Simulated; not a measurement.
# InRh: properties at the relaxed cell, part 2 of 3

This session takes InRh and sets out to relax it again with other functionals.

DFT PBE, scalar-relativistic, plane waves, PAW. The steps go on from the part before. Steps at another level of theory say so in their titles or inputs.

**4. Relaxing with PBE+D3(BJ)**

File input.yaml:

```yaml
crystal:
  lattice:
    - [3.2370333809, 0.0, 0.0]
    - [0.0, 3.2370333809, 0.0]
    - [0.0, 0.0, 3.2370333809]
  atoms:
    - { symbol: In, position: [0.5, 0.5, 0.5] }
    - { symbol: Rh, position: [0.0, 0.0, 0.0] }
basis:
  ecutwfc: 420
kpoints:
  mp_grid: { grid: [14, 14, 14] }
hamiltonian:
  xc: pbe
  dispersion: d3bj
scf:
  occupations: { method: gaussian, width: 0.1 }
output:
  forces: true
  stress: true
  eigenvalues: true
relax:
  adjacent_minimum: "off"
  f_tol: 0.005
  max_steps: 50
  cell: { stress_tol: 0.05 }
```

Launch:

```
$ dft run input.yaml --threads 1 --pin off --max-ram 2560MiB --backend cpu --events-out ev --progress --plain --runs-dir out
```

Standard output:

```text
Warning: RAYON_NUM_THREADS=1 ignored (pool sized by the plan → 1); use --threads N
Engine: dft, aarch64-unknown-linux-gnu
Pseudopotentials: kind: paw
Pseudopotential: In, paw, valence charge 13, recommended cutoff 420 eV (normal), In.paw
Pseudopotential: Rh, paw, valence charge 17, recommended cutoff 420 eV (normal), Rh.paw
Functional definition: PBE
  parameter kappa = 0.804
  parameter beta = 0.06672455060314922
  exchange = pbe_x(kappa = kappa, mu = beta*pi^2/3)
  correlation = pbe_c(beta = beta)
Crystal: 2 atoms, lattice volume = 33.919 Å³
Basis set: ecut = 420 eV, 691 PW (Γ), exchange–correlation on 48×48×48 points (8 copies of the dense FFT grid, shifted against one another)
Bands: 19, of which v1, the nominal top of the filled ones, is band 15 counted from 1 (14 counted from 0)
Symmetry: 48 space group operations
Space group: Pm-3m (ITA 221), of the structure as read, at distance tolerance 3.2e-5 Å
k-points: 120 of 2744
Non-local potential: In, projectors of the file, l = 0: 2, l = 1: 2, l = 2: 2, l = 3: 2
Non-local potential: Rh, projectors of the file, l = 0: 3, l = 1: 2, l = 2: 2, l = 3: 1
PAW form: soft (Blöchl's): semilocal exchange-correlation on the pseudo side does not see the compensation charge
PAW one-centre angular grid: In, 590 points (default); XC on 64 Gauss nodes
PAW one-centre angular grid: Rh, 590 points (default); XC on 64 Gauss nodes
Initial density: superposition of atomic densities (neutral atoms: chi_scale 0, normalization atom), corrected by the library's trained network
Initial wavefunctions: pseudopotential atomic-orbital guess
Functional: x = pbe(κ = 0.804, μ = 0.2195149727645171), c = pbe(β = 0.06672455060314922)
SCF iter   1: F=—  HF=-12002.577091 eV  |F-HF|=—  |Δ(HF+E_count)|=         —  Δρ=2.56e-3  dr2=1.18e-3  ethr=1.77e-3  ⟨swp⟩=5.7  Hψ=9792  notcnv=0
preconditioner: auto → none  [metal: Δε(μ)=0.021 eV  Ē_g=13.445 eV  σ=0.100 eV  W_gap=0.12  n_scr=6 (ndim 8)  ℏωp=29.9 eV  f_vac=0.000  D(μ)=1.33/eV (n_scr^D=6)  sad-step TF]
SCF iter   2: F=—  HF=-12002.577704 eV  |F-HF|=—  |Δ(HF+E_count)|=   6.13e-4  Δρ=1.45e-3  dr2=5.00e-4  ethr=3.94e-6  ⟨swp⟩=3.0  Hψ=5479  notcnv=0
SCF iter   3: F=—  HF=-12002.577716 eV  |F-HF|=—  |Δ(HF+E_count)|=   1.24e-5  Δρ=2.29e-4  dr2=9.29e-6  ethr=1.67e-6  ⟨swp⟩=2.3  Hψ=3134  notcnv=0
SCF iter   4: F=—  HF=-12002.577711 eV  |F-HF|=—  |Δ(HF+E_count)|=   5.27e-6  Δρ=7.48e-5  dr2=1.33e-6  ethr=3.10e-8  ⟨swp⟩=2.0  Hψ=3327  notcnv=0
iter 5 did not close the SCF: its close was put off for the readings that it lacked (scf_convergence_deferred on its scf_iter line)
SCF iter   5: F=-12002.577711 eV  HF=-12002.577711 eV  |F-HF|=1.45e-9  |Δ(HF+E_count)|=   5.20e-7  Δρ=1.35e-5  dr2=3.30e-8  ethr=4.44e-9  ⟨swp⟩=2.0  Hψ=3154  notcnv=0
SCF iter   6: F=-12002.577711 eV  HF=-12002.577711 eV  |F-HF|=1.71e-10  |Δ(HF+E_count)|=   8.95e-9  Δρ=1.52e-6  dr2=3.44e-10  ethr=1.10e-10  ⟨swp⟩=2.9  Hψ=8495  notcnv=0
SCF 1 converged in 6 iterations: F = -12002.577711 eV  dr2 = 3.44e-10
relax step   1: F+E_penalty+E_count = -12002.57771058 eV  Δ(F+E_penalty+E_count) = +0.000e0 eV  max|allowed force component| = 3.234e-29 eV/Å  Δτ_max = 0.0000 Å  P = -5.198 GPa  Ω = 33.919 Å³  (6 SCF iters, dr2 threshold 1.00e-7 eV, accepted)
Crystal: 2 atoms, lattice volume = 31.055 Å³
Basis set: ecut = 420 eV, 619 PW (Γ), exchange–correlation on 48×48×48 points (8 copies of the dense FFT grid, shifted against one another)
Initial density: handed on by an earlier stage of this run
Initial wavefunctions: those handed on with the density
iter 1 solved again at ethr=5.91e-5 eV; its pass at ethr=3.10e-3 eV (dr2=1.77e-2 eV) is discarded
SCF iter   1: F=—  HF=-12002.548307 eV  |F-HF|=—  |Δ(HF+E_count)|=         —  Δρ=7.04e-3  dr2=1.80e-2  ethr=5.91e-5  ⟨swp⟩=1.0  Hψ=12772  notcnv=0
preconditioner: auto → none  [metal: Δε(μ)=0.030 eV  Ē_g=14.121 eV  σ=0.100 eV  W_gap=0.16  n_scr=6 (ndim 8)  ℏωp=31.3 eV  f_vac=0.000  D(μ)=1.12/eV (n_scr^D=6)]
SCF iter   2: F=—  HF=-12002.545255 eV  |F-HF|=—  |Δ(HF+E_count)|=   3.05e-3  Δρ=1.97e-3  dr2=9.41e-4  ethr=5.91e-5  ⟨swp⟩=2.0  Hψ=2654  notcnv=0
SCF iter   3: F=—  HF=-12002.545181 eV  |F-HF|=—  |Δ(HF+E_count)|=   7.44e-5  Δρ=5.52e-4  dr2=4.99e-5  ethr=3.14e-6  ⟨swp⟩=1.4  Hψ=2373  notcnv=0
SCF iter   4: F=—  HF=-12002.545176 eV  |F-HF|=—  |Δ(HF+E_count)|=   4.85e-6  Δρ=4.83e-5  dr2=1.95e-7  ethr=1.66e-7  ⟨swp⟩=2.3  Hψ=3743  notcnv=0
iter 5 did not close the SCF: its close was put off for the readings that it lacked (scf_convergence_deferred on its scf_iter line)
SCF iter   5: F=-12002.545176 eV  HF=-12002.545176 eV  |F-HF|=1.18e-8  |Δ(HF+E_count)|=   8.97e-8  Δρ=1.38e-5  dr2=2.31e-8  ethr=6.49e-10  ⟨swp⟩=2.0  Hψ=3388  notcnv=0
SCF iter   6: F=-12002.545176 eV  HF=-12002.545176 eV  |F-HF|=7.09e-11  |Δ(HF+E_count)|=   1.23e-9  Δρ=9.82e-7  dr2=1.81e-10  ethr=7.71e-11  ⟨swp⟩=2.0  Hψ=7588  notcnv=0
the search or the solves at the SCF's close seem to have found levels that the self-consistency loop had missed (the run counts 1). By its estimate they hold under 1e-12 electrons; where the run keeps them, the occupations were computed again with them
SCF 2 converged in 6 iterations: F = -12002.545176 eV  dr2 = 1.81e-10
relax step   2: F+E_penalty+E_count = -12002.54517614 eV  Δ(F+E_penalty+E_count) = +3.253e-2 eV  max|allowed force component| = 2.603e-29 eV/Å  Δτ_max = 0.0000 Å  P = +10.418 GPa  Ω = 31.055 Å³  energy of the carried Pulay correction = +1.782e-3 eV  (6 SCF iters, dr2 threshold 2.00e-7 eV, rejected (line search))
Crystal: 2 atoms, lattice volume = 32.909 Å³
iter 1 solved again at ethr=2.81e-5 eV; its pass at ethr=3.10e-3 eV (dr2=8.44e-3 eV) is discarded
SCF iter   1: F=—  HF=-12002.598509 eV  |F-HF|=—  |Δ(HF+E_count)|=         —  Δρ=4.64e-3  dr2=8.62e-3  ethr=2.81e-5  ⟨swp⟩=1.0  Hψ=12824  notcnv=0
preconditioner: auto → none  [metal: Δε(μ)=0.021 eV  Ē_g=13.665 eV  σ=0.100 eV  W_gap=0.12  n_scr=6 (ndim 8)  ℏωp=30.4 eV  f_vac=0.000  D(μ)=1.32/eV (n_scr^D=6)]
SCF iter   2: F=—  HF=-12002.597134 eV  |F-HF|=—  |Δ(HF+E_count)|=   1.37e-3  Δρ=1.34e-3  dr2=5.10e-4  ethr=2.81e-5  ⟨swp⟩=2.0  Hψ=2593  notcnv=0
SCF iter   3: F=—  HF=-12002.597092 eV  |F-HF|=—  |Δ(HF+E_count)|=   4.24e-5  Δρ=3.57e-4  dr2=2.58e-5  ethr=1.70e-6  ⟨swp⟩=1.4  Hψ=2349  notcnv=0
SCF iter   4: F=—  HF=-12002.597091 eV  |F-HF|=—  |Δ(HF+E_count)|=   1.28e-6  Δρ=3.68e-5  dr2=1.40e-7  ethr=8.60e-8  ⟨swp⟩=2.5  Hψ=3066  notcnv=0
SCF iter   5: F=—  HF=-12002.597089 eV  |F-HF|=—  |Δ(HF+E_count)|=   1.51e-6  Δρ=1.19e-5  dr2=1.18e-8  ethr=4.67e-10  ⟨swp⟩=2.1  Hψ=3758  notcnv=0
SCF iter   6: F=—  HF=-12002.597089 eV  |F-HF|=—  |Δ(HF+E_count)|=   3.80e-9  Δρ=1.29e-6  dr2=5.25e-10  ethr=3.95e-11  ⟨swp⟩=2.1  Hψ=3665  notcnv=0
SCF iter   7: F=-12002.597089 eV  HF=-12002.597089 eV  |F-HF|=3.64e-12  |Δ(HF+E_count)|=  3.82e-11  Δρ=1.40e-7  dr2=2.00e-12  ethr=1.00e-12  ⟨swp⟩=4.8  Hψ=10270  notcnv=0
SCF 3 converged in 7 iterations: F = -12002.597089 eV  dr2 = 2.00e-12
relax step   3: F+E_penalty+E_count = -12002.59708904 eV  Δ(F+E_penalty+E_count) = -1.938e-2 eV  max|allowed force component| = 2.958e-30 eV/Å  Δτ_max = 0.0000 Å  P = -0.611 GPa  Ω = 32.909 Å³  energy of the carried Pulay correction = +6.110e-4 eV  (7 SCF iters, accepted)
Crystal: 2 atoms, lattice volume = 32.779 Å³
iter 1 solved again at ethr=1.73e-7 eV; its pass at ethr=3.10e-3 eV (dr2=5.19e-5 eV) is discarded
SCF iter   1: F=—  HF=-12002.597411 eV  |F-HF|=—  |Δ(HF+E_count)|=         —  Δρ=3.33e-4  dr2=4.45e-5  ethr=1.73e-7  ⟨swp⟩=2.0  Hψ=12088  notcnv=0
preconditioner: auto → none  [metal: Δε(μ)=0.025 eV  Ē_g=13.695 eV  σ=0.100 eV  W_gap=0.14  n_scr=6 (ndim 8)  ℏωp=30.4 eV  f_vac=0.000  D(μ)=1.28/eV (n_scr^D=6)]
SCF iter   2: F=—  HF=-12002.597400 eV  |F-HF|=—  |Δ(HF+E_count)|=   1.09e-5  Δρ=9.26e-5  dr2=2.48e-6  ethr=1.48e-7  ⟨swp⟩=2.0  Hψ=2572  notcnv=0
iter 3 did not close the SCF: its close was put off for the readings that it lacked (scf_convergence_deferred on its scf_iter line)
SCF iter   3: F=-12002.597400 eV  HF=-12002.597400 eV  |F-HF|=3.35e-8  |Δ(HF+E_count)|=   2.47e-7  Δρ=2.48e-5  dr2=1.26e-7  ethr=8.28e-9  ⟨swp⟩=1.4  Hψ=2352  notcnv=0
iter 4 did not close the SCF: its close was put off for the readings that it lacked (scf_convergence_deferred on its scf_iter line)
SCF iter   4: F=-12002.597400 eV  HF=-12002.597400 eV  |F-HF|=1.82e-11  |Δ(HF+E_count)|=   8.63e-9  Δρ=2.49e-6  dr2=6.14e-10  ethr=4.19e-10  ⟨swp⟩=2.3  Hψ=2831  notcnv=0
iter 5 did not close the SCF: its close was put off for the readings that it lacked (scf_convergence_deferred on its scf_iter line)
SCF iter   5: F=-12002.597400 eV  HF=-12002.597400 eV  |F-HF|=7.28e-12  |Δ(HF+E_count)|=  4.37e-10  Δρ=7.64e-7  dr2=5.38e-11  ethr=2.05e-12  ⟨swp⟩=2.1  Hψ=3963  notcnv=0
SCF iter   6: F=-12002.597400 eV  HF=-12002.597400 eV  |F-HF|=0.00e0  |Δ(HF+E_count)|=  1.09e-11  Δρ=9.68e-8  dr2=2.48e-12  ethr=1.00e-12  ⟨swp⟩=1.0  Hψ=5046  notcnv=0
SCF 4 converged in 6 iterations: F = -12002.597400 eV  dr2 = 2.48e-12
relax step   4: F+E_penalty+E_count = -12002.59740001 eV  Δ(F+E_penalty+E_count) = -3.110e-4 eV  max|allowed force component| = 2.827e-30 eV/Å  Δτ_max = 0.0000 Å  P = +0.045 GPa  Ω = 32.779 Å³  energy of the carried Pulay correction = +6.910e-4 eV  (6 SCF iters, dr2 threshold 2.00e-7 eV, accepted)
Initial wavefunctions: pseudopotential atomic-orbital guess (no wavefunctions were taken with the density)
iter 1 solved again at ethr=5.62e-9 eV; its pass at ethr=3.10e-3 eV (dr2=1.69e-6 eV) is discarded
SCF iter   1: F=—  HF=-12002.596659 eV  |F-HF|=—  |Δ(HF+E_count)|=         —  Δρ=9.69e-5  dr2=5.57e-7  ethr=5.62e-9  ⟨swp⟩=4.0  Hψ=17442  notcnv=0
SCF iter   2: F=—  HF=-12002.596656 eV  |F-HF|=—  |Δ(HF+E_count)|=   3.63e-6  Δρ=4.24e-5  dr2=9.61e-8  ethr=1.86e-9  ⟨swp⟩=2.4  Hψ=3867  notcnv=0
SCF iter   3: F=—  HF=-12002.596656 eV  |F-HF|=—  |Δ(HF+E_count)|=   8.24e-8  Δρ=9.38e-6  dr2=4.32e-9  ethr=3.20e-10  ⟨swp⟩=2.0  Hψ=3707  notcnv=0
SCF iter   4: F=—  HF=-12002.596656 eV  |F-HF|=—  |Δ(HF+E_count)|=   6.55e-9  Δρ=1.50e-6  dr2=3.33e-10  ethr=1.44e-11  ⟨swp⟩=2.0  Hψ=4020  notcnv=0
iter 5 did not close the SCF: its close was put off for the readings that it lacked (scf_convergence_deferred on its scf_iter line)
SCF iter   5: F=-12002.596656 eV  HF=-12002.596656 eV  |F-HF|=1.27e-11  |Δ(HF+E_count)|=  1.58e-10  Δρ=3.76e-7  dr2=1.42e-11  ethr=1.11e-12  ⟨swp⟩=2.2  Hψ=3609  notcnv=0
SCF iter   6: F=-12002.596656 eV  HF=-12002.596656 eV  |F-HF|=5.46e-12  |Δ(HF+E_count)|=  9.09e-12  Δρ=1.98e-8  dr2=8.96e-14  ethr=1.00e-12  ⟨swp⟩=4.0  Hψ=9360  notcnv=0
SCF 5 converged in 6 iterations: F = -12002.596656 eV  dr2 = 8.96e-14
relax step   5: F+E_penalty+E_count = -12002.59665587 eV  Δ(F+E_penalty+E_count) = +7.441e-4 eV  max|allowed force component| = 9.992e-30 eV/Å  Δτ_max = 0.0000 Å  P = +0.057 GPa  Ω = 32.779 Å³  stress off target by 5.68e-2 GPa  SCF on the basis re-selected at this cell (its energy is not comparable with the rows above)  (6 SCF iters)
basis re-selected at this cell: Δ(F+E_penalty+E_count) = +7.441e-4 eV, ΔP = +0.012 GPa vs the last step (what re-selecting the basis moved, of the pressure what is left beyond the Pulay correction that the steps carried, after the strain that the cell walked since its last selection, with what the two solves' SCF thresholds leave and, on support functions, any second-order correction that the steps lacked; it is no measure of the basis error at this ecutwfc). This SCF's stress stands 5.68e-2 GPa from its target on what of the cell is left free (relax.cell.stress_tol is 5.00e-2 GPa) and its largest allowed force component is 9.99e-30 eV/Å (relax.f_tol is 5.00e-3 eV/Å): not within both, so this SCF does not close the relaxation
Crystal: 2 atoms, lattice volume = 32.790 Å³
iter 1 solved again at ethr=1.24e-9 eV; its pass at ethr=3.10e-3 eV (dr2=3.72e-7 eV) is discarded
SCF iter   1: F=—  HF=-12002.596654 eV  |F-HF|=—  |Δ(HF+E_count)|=         —  Δρ=2.87e-5  dr2=3.30e-7  ethr=1.24e-9  ⟨swp⟩=2.0  Hψ=12057  notcnv=0
preconditioner: auto → none  [metal: Δε(μ)=0.025 eV  Ē_g=13.692 eV  σ=0.100 eV  W_gap=0.14  n_scr=6 (ndim 8)  ℏωp=30.4 eV  f_vac=0.000  D(μ)=1.28/eV (n_scr^D=6)]
SCF iter   2: F=—  HF=-12002.596650 eV  |F-HF|=—  |Δ(HF+E_count)|=   3.71e-6  Δρ=8.00e-6  dr2=1.86e-8  ethr=1.10e-9  ⟨swp⟩=2.0  Hψ=2569  notcnv=0
iter 3 did not close the SCF: its close was put off for the readings that it lacked (scf_convergence_deferred on its scf_iter line)
SCF iter   3: F=-12002.596650 eV  HF=-12002.596650 eV  |F-HF|=2.29e-10  |Δ(HF+E_count)|=   1.76e-9  Δρ=2.13e-6  dr2=9.09e-10  ethr=6.21e-11  ⟨swp⟩=1.4  Hψ=2365  notcnv=0
iter 4 did not close the SCF: its close was put off for the readings that it lacked (scf_convergence_deferred on its scf_iter line)
SCF iter   4: F=-12002.596650 eV  HF=-12002.596650 eV  |F-HF|=0.00e0  |Δ(HF+E_count)|=  5.09e-11  Δρ=2.02e-7  dr2=3.89e-12  ethr=3.03e-12  ⟨swp⟩=2.3  Hψ=2942  notcnv=0
iter 5 did not close the SCF: its close was put off for the readings that it lacked (scf_convergence_deferred on its scf_iter line)
SCF iter   5: F=-12002.596650 eV  HF=-12002.596650 eV  |F-HF|=0.00e0  |Δ(HF+E_count)|=  3.64e-12  Δρ=5.93e-8  dr2=3.47e-13  ethr=1.00e-12  ⟨swp⟩=1.0  Hψ=2280  notcnv=0
iter 6 did not close the SCF: its close was put off for the readings that it lacked (scf_convergence_deferred on its scf_iter line)
SCF iter   6: F=-12002.596650 eV  HF=-12002.596650 eV  |F-HF|=0.00e0  |Δ(HF+E_count)|=    0.00e0  Δρ=7.98e-9  dr2=1.07e-14  ethr=1.00e-12  ⟨swp⟩=1.0  Hψ=2280  notcnv=0
SCF iter   7: F=-12002.596650 eV  HF=-12002.596650 eV  |F-HF|=0.00e0  |Δ(HF+E_count)|=    0.00e0  Δρ=1.06e-9  dr2=8.41e-17  ethr=1.00e-12  ⟨swp⟩=1.0  Hψ=5040  notcnv=0
SCF 6 converged in 7 iterations: F = -12002.596650 eV  dr2 = 8.41e-17
relax step   6: F+E_penalty+E_count = -12002.59665047 eV  Δ(F+E_penalty+E_count) = +5.401e-6 eV  max|allowed force component| = 2.104e-30 eV/Å  Δτ_max = 0.0000 Å  P = -0.000 GPa  Ω = 32.790 Å³  energy of the carried Pulay correction = -7.375e-6 eV  (7 SCF iters, dr2 threshold 8.06e-9 eV, accepted)
iter 1 solved again at ethr=5.57e-9 eV; its pass at ethr=3.10e-3 eV (dr2=1.67e-6 eV) is discarded
SCF iter   1: F=—  HF=-12002.596672 eV  |F-HF|=—  |Δ(HF+E_count)|=         —  Δρ=2.38e-6  dr2=3.61e-10  ethr=5.57e-9  ⟨swp⟩=4.0  Hψ=17464  notcnv=0
SCF iter   2: F=—  HF=-12002.596668 eV  |F-HF|=—  |Δ(HF+E_count)|=   3.75e-6  Δρ=1.07e-6  dr2=7.01e-11  ethr=1.20e-12  ⟨swp⟩=2.7  Hψ=4320  notcnv=0
iter 3 did not close the SCF: its close was put off for the readings that it lacked (scf_convergence_deferred on its scf_iter line)
SCF iter   3: F=-12002.596668 eV  HF=-12002.596668 eV  |F-HF|=1.82e-12  |Δ(HF+E_count)|=  4.37e-11  Δρ=3.01e-7  dr2=4.25e-12  ethr=1.00e-12  ⟨swp⟩=1.0  Hψ=2280  notcnv=0
iter 4 did not close the SCF: its close was put off for the readings that it lacked (scf_convergence_deferred on its scf_iter line)
SCF iter   4: F=-12002.596668 eV  HF=-12002.596668 eV  |F-HF|=1.82e-12  |Δ(HF+E_count)|=  3.64e-12  Δρ=4.15e-8  dr2=2.91e-13  ethr=1.00e-12  ⟨swp⟩=1.0  Hψ=2280  notcnv=0
iter 5 did not close the SCF: its close was put off for the readings that it lacked (scf_convergence_deferred on its scf_iter line)
SCF iter   5: F=-12002.596668 eV  HF=-12002.596668 eV  |F-HF|=3.64e-12  |Δ(HF+E_count)|=    0.00e0  Δρ=1.18e-8  dr2=1.63e-14  ethr=1.00e-12  ⟨swp⟩=1.0  Hψ=2280  notcnv=0
iter 6 did not close the SCF: its close was put off for the readings that it lacked (scf_convergence_deferred on its scf_iter line)
SCF iter   6: F=-12002.596668 eV  HF=-12002.596668 eV  |F-HF|=1.82e-12  |Δ(HF+E_count)|=    0.00e0  Δρ=1.75e-9  dr2=5.71e-16  ethr=1.00e-12  ⟨swp⟩=1.0  Hψ=2280  notcnv=0
SCF iter   7: F=-12002.596668 eV  HF=-12002.596668 eV  |F-HF|=3.64e-12  |Δ(HF+E_count)|=    0.00e0  Δρ=4.30e-10  dr2=2.10e-17  ethr=1.00e-12  ⟨swp⟩=2.0  Hψ=5771  notcnv=0
SCF 7 converged in 7 iterations: F = -12002.596668 eV  dr2 = 2.10e-17
relax step   7: F+E_penalty+E_count = -12002.59666809 eV  Δ(F+E_penalty+E_count) = -1.761e-5 eV  max|allowed force component| = 3.221e-30 eV/Å  Δτ_max = 0.0000 Å  P = -0.001 GPa  Ω = 32.790 Å³  stress off target by 8.54e-4 GPa  SCF on the basis re-selected at this cell (its energy is not comparable with the rows above)  (7 SCF iters)
basis re-selected at this cell: Δ(F+E_penalty+E_count) = -1.761e-5 eV, ΔP = -0.000 GPa vs the last step (what re-selecting the basis moved, of the pressure what is left beyond the Pulay correction that the steps carried, after the strain that the cell walked since its last selection, with what the two solves' SCF thresholds leave and, on support functions, any second-order correction that the steps lacked; it is no measure of the basis error at this ecutwfc). This SCF's stress stands 8.54e-4 GPa from its target on what of the cell is left free (relax.cell.stress_tol is 5.00e-2 GPa) and its largest allowed force component is 3.22e-30 eV/Å (relax.f_tol is 5.00e-3 eV/Å): within both
SCF converged after 7 iterations
Free energy (F): -12002.596668 eV
Harris-Foulkes:  -12002.596668 eV  (|F-HF|=3.64e-12)
Internal energy: -12002.590273 eV  (E = F + TS)
E sigma→0 (E₀):  -12002.593471 eV
Entropy (-TS):   -0.006395 eV (-3.197 meV/atom)
Fermi energy:    18.133000 eV
--- Per-component energies (eV) ---
  E_band       = -75.808333
  E_kinetic    = 823.073765
  E_local      = -2626.798750  (includes V_loc(G=0)·N_el)
  E_nonlocal   = 725.295942
  E_hartree    = 981.187072
  E_xc         = -438.483827
  E_vxc        = -379.784486  (∫ρ·V_xc dr)
  E_paw        = -7745.339452  (= ΣΔE_a)
  E_vpaw       = -579.969854  (= ΣTr[D̂ρ^β])
  E_aug_tail   = 0.000905  (compensation charges beyond the density's cutoff)
  E_ewald      = -3720.438037
  E_disp       = -1.087892  (pairwise vdW)
  E_smearing   = -0.006395  (= −TS)
  E_closure    = -0.000000  (closes the sum)
  Σ components = -12002.596668   (vs F -12002.596668, Δ=0.00e0)
--- Forces (eV/Å), atoms counted from 1 ---
  atom   1  In     0.00000000     0.00000000    -0.00000000
  atom   2  Rh    -0.00000000    -0.00000000    -0.00000000
  max |Σ_I F_I| component: 6.18e-30 eV/Å
--- Stress (GPa, compression-positive) ---
       -0.000854      -0.000000       0.000000
       -0.000000      -0.000854      -0.000000
        0.000000      -0.000000      -0.000854
  P = ⅓ Tr σ = -0.0009 GPa (-0.009 kbar)
--- Band table (eV; the first three rows and the last of 120) ---
  k-point 0: bands = ["-60.0548", "-27.9757", "-27.9757", "-27.9757", "3.1174", "3.1174", "3.6146", "3.6146", "3.6146", "7.7088", "14.7432", "14.7432", "16.8870", "16.8870", "16.8870", "22.7189", "22.7189", "22.7189", "29.0695"]
  k-point 1: bands = ["-60.0546", "-27.9791", "-27.9755", "-27.9755", "3.1212", "3.1385", "3.6086", "3.6086", "3.6167", "7.7960", "14.7430", "14.7563", "16.7925", "16.7925", "16.8815", "22.1871", "22.9200", "22.9200", "29.2858"]
  k-point 2: bands = ["-60.0541", "-27.9883", "-27.9749", "-27.9749", "3.1321", "3.1978", "3.5918", "3.5918", "3.6225", "8.0568", "14.7423", "14.7703", "16.5502", "16.5502", "16.8659", "21.0299", "23.4821", "23.4821", "29.3411"]
  k-point 119: bands = ["-60.0440", "-28.0291", "-28.0291", "-28.0291", "3.3005", "3.3005", "3.3005", "3.8768", "3.8768", "13.3612", "13.3612", "13.3612", "17.6500", "17.6500", "18.4209", "22.4065", "22.4065", "22.4065", "23.7767"]
--- Relaxed structure (5 steps of the walk, 4 accepted, 2 SCFs on fresh bases) ---
  F+E_penalty+E_count = -12002.59666809 eV   max|allowed force component| = 3.221e-30 eV/Å   (the final SCF, on the basis selected at the relaxed cell)
  cell:  # Å, volume = 32.7900 Å³
    - [3.200714513507329, -3.009265538105056e-35, 6.520075332560954e-35]
    - [-2.226856498197741e-34, 3.200714513507329, 0.0]
    - [6.520075332560954e-35, 0.0, 3.200714513507329]
  atoms:
    - { symbol: In, position: [0.5, 0.5, 0.5] }
    - { symbol: Rh, position: [-6.7921816943801345e-47, -2.4660410716110446e-48, 1.4091663266348826e-49] }
```

Run time: 29 s. Hardware: 1 thread of Arm Neoverse V2, shared host; peak memory 0.37 GiB.

The steps of the relaxation:

```csv
step,energy from step 1 (eV/cell),largest force component (eV/Å),pressure (GPa),volume (Å³)
1,0.0000,0.0000,-5.20,33.92
2,0.0325,0.0000,10.42,31.06
3,-0.0194,0.0000,-0.61,32.91
4,-0.0197,0.0000,0.04,32.78
5,-0.0189,0.0000,0.06,32.78
6,-0.0189,0.0000,0.00,32.79
7,-0.0190,0.0000,0.00,32.79
```

Step 1 is the start. Steps 5, 7 each repeat the geometry before them on a plane-wave basis chosen anew, so the energy can jump there without any move. Step 2 was tried and not accepted.

|  | before | after | change |
| --- | --- | --- | --- |
| a (Å) | 3.237 | 3.201 | -1.1 % |
| b (Å) | 3.237 | 3.201 | -1.1 % |
| c (Å) | 3.237 | 3.201 | -1.1 % |
| volume (Å³/atom) | 16.96 | 16.39 | -3.3 % |
| shortest distance (Å) | 2.803 | 2.772 | -1.1 % |
| space group (0.01 Å) | Pm-3m | Pm-3m | same |

The run keeps the 48 symmetry operations of the start, so it could not have lowered the symmetry.

(Part 2 of 3 ends here.)
